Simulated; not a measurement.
# K: energies, forces and stress near the listed structure, part 2 of 2

A set of self-consistent runs on K under random distortions, swapped elements, distortions that keep the symmetry, other functionals, to map its energy surface near the listed cell.

DFT PBEsol, scalar-relativistic, plane waves, PAW. Earlier steps stand in the parts before.

## 7. A distortion that keeps the symmetry

The change: strain xx, yy, zz, yz, xz, xy = +1.4, +1.4, +1.4, +0.0, +0.0, +0.0 %.

Contents of input.yaml:

```yaml
crystal:
  lattice:
    - [4.3698804506, 0.0, 0.0]
    - [0.0, 4.3698804506, 0.0]
    - [0.0, 0.0, 4.3698804506]
  atoms:
    - { symbol: K, position: [0.0, 0.0, 0.0] }
basis:
  ecutwfc: 420
kpoints:
  mp_grid: { grid: [10, 10, 10] }
hamiltonian:
  xc: pbesol
scf:
  occupations: { method: gaussian, width: 0.1 }
output:
  forces: true
  stress: true
  eigenvalues: true
  populations: true
```

The run is started by

```sh
$ dft run input.yaml --threads 1 --pin off --max-ram 1331MiB --backend cpu --events-out ev --progress --plain --runs-dir out
```

Log (excerpt; [...] marks lines left out):

```text
Warning: RAYON_NUM_THREADS=1 ignored (pool sized by the plan → 1); use --threads N
[...]
Pseudopotentials: kind: paw
Pseudopotential: K, paw, valence charge 9, recommended cutoff 420 eV (normal), K.paw
Functional definition: PBEsol
[...]
Crystal: 1 atoms, lattice volume = 83.447 Å³
Basis set: ecut = 420 eV, 1647 PW (Γ), exchange–correlation on 60×60×60 points (8 copies of the dense FFT grid, shifted against one another)
Bands: 9, of which v1, the nominal top of the filled ones, is band 5 counted from 1 (4 counted from 0)
Symmetry: 48 space group operations
Space group: Pm-3m (ITA 221), of the structure as read, at distance tolerance 4.4e-5 Å
k-points: 56 of 1000
[...]
SCF iter   1: F=—  HF=-1515.916880 eV  |F-HF|=—  |Δ(HF+E_count)|=         —  Δρ=1.02e-3  dr2=3.47e-4  ethr=1.77e-3  ⟨swp⟩=5.4  Hψ=3669  notcnv=0
[...]
SCF iter   6: F=-1515.916728 eV  HF=-1515.916728 eV  |F-HF|=8.01e-10  |Δ(HF+E_count)|=   3.38e-9  Δρ=1.19e-6  dr2=1.02e-9  ethr=1.11e-10  ⟨swp⟩=2.3  Hψ=1829  notcnv=0
[...]
SCF converged after 6 iterations
Free energy (F): -1515.916728 eV
[...]
E sigma→0 (E₀):  -1515.914524 eV
Entropy (-TS):   -0.004407 eV (-4.407 meV/atom)
Fermi energy:    1.297215 eV
[...]
--- Forces (eV/Å), atoms counted from 1 ---
  atom   1  K     -0.00000000     0.00000000     0.00000000
[...]
--- Stress (GPa, compression-positive) ---
       -0.231558       0.000000       0.000000
        0.000000      -0.231558       0.000000
        0.000000       0.000000      -0.231558
  P = ⅓ Tr σ = -0.2316 GPa (-2.316 kbar)
--- Band table (eV; the first three rows and the last of 56) ---
  k-point 0: bands = ["-30.9624", "-14.4701", "-14.4701", "-14.4701", "-0.7323", "4.1395", "4.1395", "7.2718", "7.2718"]
[...]
--- Löwdin populations: 1 site ---
  site symbol       q [e]
     0      K      8.9471
  spilling = 0.005878 (of n_electrons = 9.000000)
```

It took 3.3 s on 1 thread of an Arm CPU, shared host; peak memory 0.31 GiB.

Per atom:

```tsv
atom	Löwdin electrons
K1	8.95
```

## 8. A distortion that keeps the symmetry

What differs from the listed cell: strain xx, yy, zz, yz, xz, xy = -1.2, -1.2, -1.2, +0.0, +0.0, +0.0 %.

Edit input.yaml of step 7 so:

```diff
@@ -2,5 +2,5 @@
   lattice:
-    - [4.3698804506, 0.0, 0.0]
-    - [0.0, 4.3698804506, 0.0]
-    - [0.0, 0.0, 4.3698804506]
+    - [4.2568176227, 0.0, 0.0]
+    - [0.0, 4.2568176227, 0.0]
+    - [0.0, 0.0, 4.2568176227]
   atoms:
```

The run is started by

```sh
$ dft run input.yaml --threads 1 --pin off --max-ram 1331MiB --backend cpu --events-out ev --progress --plain --runs-dir out
```

Log (excerpt; [...] marks lines left out):

```text
Warning: RAYON_NUM_THREADS=1 ignored (pool sized by the plan → 1); use --threads N
[...]
[... 3 set-up lines as earlier in the session ...]
[...]
Crystal: 1 atoms, lattice volume = 77.136 Å³
Basis set: ecut = 420 eV, 1503 PW (Γ), exchange–correlation on 60×60×60 points (8 copies of the dense FFT grid, shifted against one another)
Bands: 9, of which v1, the nominal top of the filled ones, is band 5 counted from 1 (4 counted from 0)
[... 1 set-up line as earlier in the session ...]
Space group: Pm-3m (ITA 221), of the structure as read, at distance tolerance 4.3e-5 Å
k-points: 56 of 1000
[...]
SCF iter   1: F=—  HF=-1515.922654 eV  |F-HF|=—  |Δ(HF+E_count)|=         —  Δρ=9.91e-4  dr2=2.65e-4  ethr=1.77e-3  ⟨swp⟩=5.3  Hψ=3668  notcnv=0
[...]
SCF iter   6: F=-1515.922412 eV  HF=-1515.922412 eV  |F-HF|=8.91e-11  |Δ(HF+E_count)|=  2.32e-10  Δρ=4.58e-7  dr2=1.18e-10  ethr=3.80e-11  ⟨swp⟩=2.6  Hψ=1731  notcnv=0
[...]
SCF converged after 6 iterations
Free energy (F): -1515.922412 eV
[...]
E sigma→0 (E₀):  -1515.920249 eV
Entropy (-TS):   -0.004325 eV (-4.325 meV/atom)
Fermi energy:    1.592691 eV
[...]
--- Forces (eV/Å), atoms counted from 1 ---
  atom   1  K     -0.00000000     0.00000000    -0.00000000
[...]
--- Stress (GPa, compression-positive) ---
       -0.045054      -0.000000      -0.000000
       -0.000000      -0.045054       0.000000
       -0.000000       0.000000      -0.045054
  P = ⅓ Tr σ = -0.0451 GPa (-0.451 kbar)
--- Band table (eV; the first three rows and the last of 56) ---
  k-point 0: bands = ["-30.6367", "-14.1373", "-14.1373", "-14.1373", "-0.5478", "4.4431", "4.4431", "7.7280", "7.7280"]
[...]
--- Löwdin populations: 1 site ---
  site symbol       q [e]
     0      K      8.9484
  spilling = 0.005734 (of n_electrons = 9.000000)
```

Wall time 2.9 s (1 thread of an Arm CPU, shared host); peak memory 0.31 GiB.

By site:

```tsv
atom	Löwdin electrons
K1	8.95
```

## 9. A random distortion, cell strained

What differs from the listed cell: strain xx, yy, zz, yz, xz, xy = -4.2, -1.0, -1.4, -0.7, -1.0, -0.4 %.

Edit input.yaml of step 8 so:

```diff
@@ -2,5 +2,5 @@
   lattice:
-    - [4.2568176227, 0.0, 0.0]
-    - [0.0, 4.2568176227, 0.0]
-    - [0.0, 0.0, 4.2568176227]
+    - [4.1283234215, -0.0167676096, -0.0438371696]
+    - [-0.0167676096, 4.2662143808, -0.0303885984]
+    - [-0.0438371696, -0.0303885984, 4.2490157273]
   atoms:
```

The run is started by

```sh
$ dft run input.yaml --threads 1 --pin off --max-ram 1331MiB --backend cpu --events-out ev --progress --plain --runs-dir out
```

Log (excerpt; [...] marks lines left out):

```text
Warning: RAYON_NUM_THREADS=1 ignored (pool sized by the plan → 1); use --threads N
[...]
[... 3 set-up lines as earlier in the session ...]
[...]
Crystal: 1 atoms, lattice volume = 74.822 Å³
Basis set: ecut = 420 eV, 1447 PW (Γ), exchange–correlation on 60×60×60 points (8 copies of the dense FFT grid, shifted against one another)
Bands: 9, of which v1, the nominal top of the filled ones, is band 5 counted from 1 (4 counted from 0)
[... 2 set-up lines as earlier in the session ...]
k-points: 504 of 1000
[...]
SCF iter   1: F=—  HF=-1515.921548 eV  |F-HF|=—  |Δ(HF+E_count)|=         —  Δρ=1.01e-3  dr2=3.15e-4  ethr=1.77e-3  ⟨swp⟩=5.3  Hψ=33254  notcnv=0
[...]
SCF iter   6: F=-1515.921303 eV  HF=-1515.921303 eV  |F-HF|=1.15e-9  |Δ(HF+E_count)|=   1.17e-8  Δρ=1.55e-6  dr2=1.39e-9  ethr=2.99e-10  ⟨swp⟩=2.8  Hψ=16239  notcnv=0
[...]
SCF converged after 6 iterations
Free energy (F): -1515.921303 eV
[...]
E sigma→0 (E₀):  -1515.919290 eV
Entropy (-TS):   -0.004025 eV (-4.025 meV/atom)
Fermi energy:    1.707725 eV
[...]
--- Forces (eV/Å), atoms counted from 1 ---
  atom   1  K      0.00000000     0.00000000     0.00000000
[...]
--- Stress (GPa, compression-positive) ---
        0.248606      -0.012347      -0.030293
       -0.012347      -0.068950      -0.026976
       -0.030293      -0.026976      -0.033018
  P = ⅓ Tr σ = 0.0489 GPa (0.489 kbar)
--- Band table (eV; the first three rows and the last of 504) ---
  k-point 0: bands = ["-30.5067", "-14.0068", "-14.0057", "-13.9978", "-0.4705", "4.5237", "4.6018", "7.8364", "7.9403"]
[...]
--- Löwdin populations: 1 site ---
  site symbol       q [e]
     0      K      8.9489
  spilling = 0.005674 (of n_electrons = 9.000000)
```

Run time: 24 s. Hardware: 1 thread of an Arm CPU, shared host; peak memory 0.56 GiB.

By site:

```tsv
atom	Löwdin electrons
K1	8.95
```

## 10. Another functional, on a distorted cell: r2SCAN

What differs from the listed cell: strain xx, yy, zz, yz, xz, xy = -1.4, -1.4, -1.4, +0.0, +0.0, +0.0 %.

Contents of input.yaml:

```yaml
crystal:
  lattice:
    - [4.2488433097, 0.0, 0.0]
    - [0.0, 4.2488433097, 0.0]
    - [0.0, 0.0, 4.2488433097]
  atoms:
    - { symbol: K, position: [0.0, 0.0, 0.0] }
basis:
  ecutwfc: 500
kpoints:
  mp_grid: { grid: [10, 10, 10] }
hamiltonian:
  xc: r2scan
scf:
  occupations: { method: gaussian, width: 0.1 }
output:
  forces: true
  stress: true
  eigenvalues: true
```

The run is started by

```sh
$ dft run input.yaml --threads 1 --pin off --max-ram 1331MiB --backend cpu --events-out ev --progress --plain --runs-dir out
```

Log (excerpt; [...] marks lines left out):

```text
Warning: RAYON_NUM_THREADS=1 ignored (pool sized by the plan → 1); use --threads N
[...]
[... 1 set-up line as earlier in the session ...]
Pseudopotential: K, paw, valence charge 9, recommended cutoff 500 eV (meta_gga), K.paw
Functional definition: r2SCAN
[...]
Crystal: 1 atoms, lattice volume = 76.703 Å³
Basis set: ecut = 500 eV, 1935 PW (Γ), exchange–correlation on 128×128×128 points (64 copies of the dense FFT grid, shifted against one another)
Bands: 9, of which v1, the nominal top of the filled ones, is band 5 counted from 1 (4 counted from 0)
[... 1 set-up line as earlier in the session ...]
Space group: Pm-3m (ITA 221), of the structure as read, at distance tolerance 4.2e-5 Å
k-points: 56 of 1000
[...]
SCF iter   1: F=—  HF=-1542.371144 eV  |F-HF|=—  |Δ(HF+E_count)|=         —  Δρ=2.32e-3  dr2=3.16e-3  dr2_τ=1.31e-4  ethr=1.77e-3  ⟨swp⟩=5.3  Hψ=3721  notcnv=0
[...]
SCF iter   6: F=-1542.371292 eV  HF=-1542.371292 eV  |F-HF|=8.79e-10  |Δ(HF+E_count)|=   3.41e-7  Δρ=8.14e-7  dr2=6.23e-10  dr2_τ=2.79e-11  ethr=1.11e-9  ⟨swp⟩=6.5  Hψ=2648  notcnv=0
[...]
SCF converged after 6 iterations
Free energy (F): -1542.371292 eV
[...]
E sigma→0 (E₀):  -1542.369172 eV
Entropy (-TS):   -0.004241 eV (-4.241 meV/atom)
Fermi energy:    1.729519 eV
[...]
--- Forces (eV/Å), atoms counted from 1 ---
  atom   1  K     -0.00000000    -0.00000000     0.00000000
[...]
--- Stress (GPa, compression-positive) ---
        0.105348       0.000000       0.000000
       -0.000000       0.105348       0.000000
        0.000000       0.000000       0.105348
  P = ⅓ Tr σ = 0.1053 GPa (1.053 kbar)
--- Band table (eV; the first three rows and the last of 56) ---
  k-point 0: bands = ["-32.1472", "-14.8081", "-14.8081", "-14.8081", "-0.5562", "4.9042", "4.9042", "8.3664", "8.3664"]
[...]
```

Run time: 5.7 s. Hardware: 1 thread of an Arm CPU, shared host; peak memory 0.45 GiB.

## 11. All points side by side

This closing draws on all 2 parts.

| step | case | energy (meV/atom) | pressure (GPa) | largest force (eV/Å) | gap on the mesh (eV) |
| --- | --- | --- | --- | --- | --- |
| 2 | a random distortion, cell strained | +0.0 | 0.0 | 0.00 | 0.00 |
| 3 | another functional, on a distorted cell: LDA | n/a | -0.4 | 0.00 | 0.00 |
| 4 | random moves and strain, cell strained | +18.9* | -0.4 | 0.00 | 0.00 |
| 6 | one element swapped, cell strained: K → Li | n/a | -2.6 | 0.00 | 0.00 |
| 7 | a distortion that keeps the symmetry | +5.5 | -0.2 | 0.00 | 0.00 |
| 8 | a distortion that keeps the symmetry | -0.2 | 0.0 | 0.00 | 0.00 |
| 9 | a random distortion, cell strained | +0.7 | 0.0 | 0.00 | 0.00 |
| 10 | another functional, on a distorted cell: r2SCAN | n/a | 0.1 | 0.00 | 0.00 |

Energies are counted from step 2, with the smearing taken to zero; a star marks another k mesh, which can shift energies by itself, so starred rows don't rank against the others. Other atoms or functionals have another zero of energy (n/a). A gap of 0.00 means none on the mesh at this level.

What this shows: With one atom in the cell, moving it shifts the whole crystal, so no force arises from that. The distorted cells of the listed formula and level show no gap on the mesh.
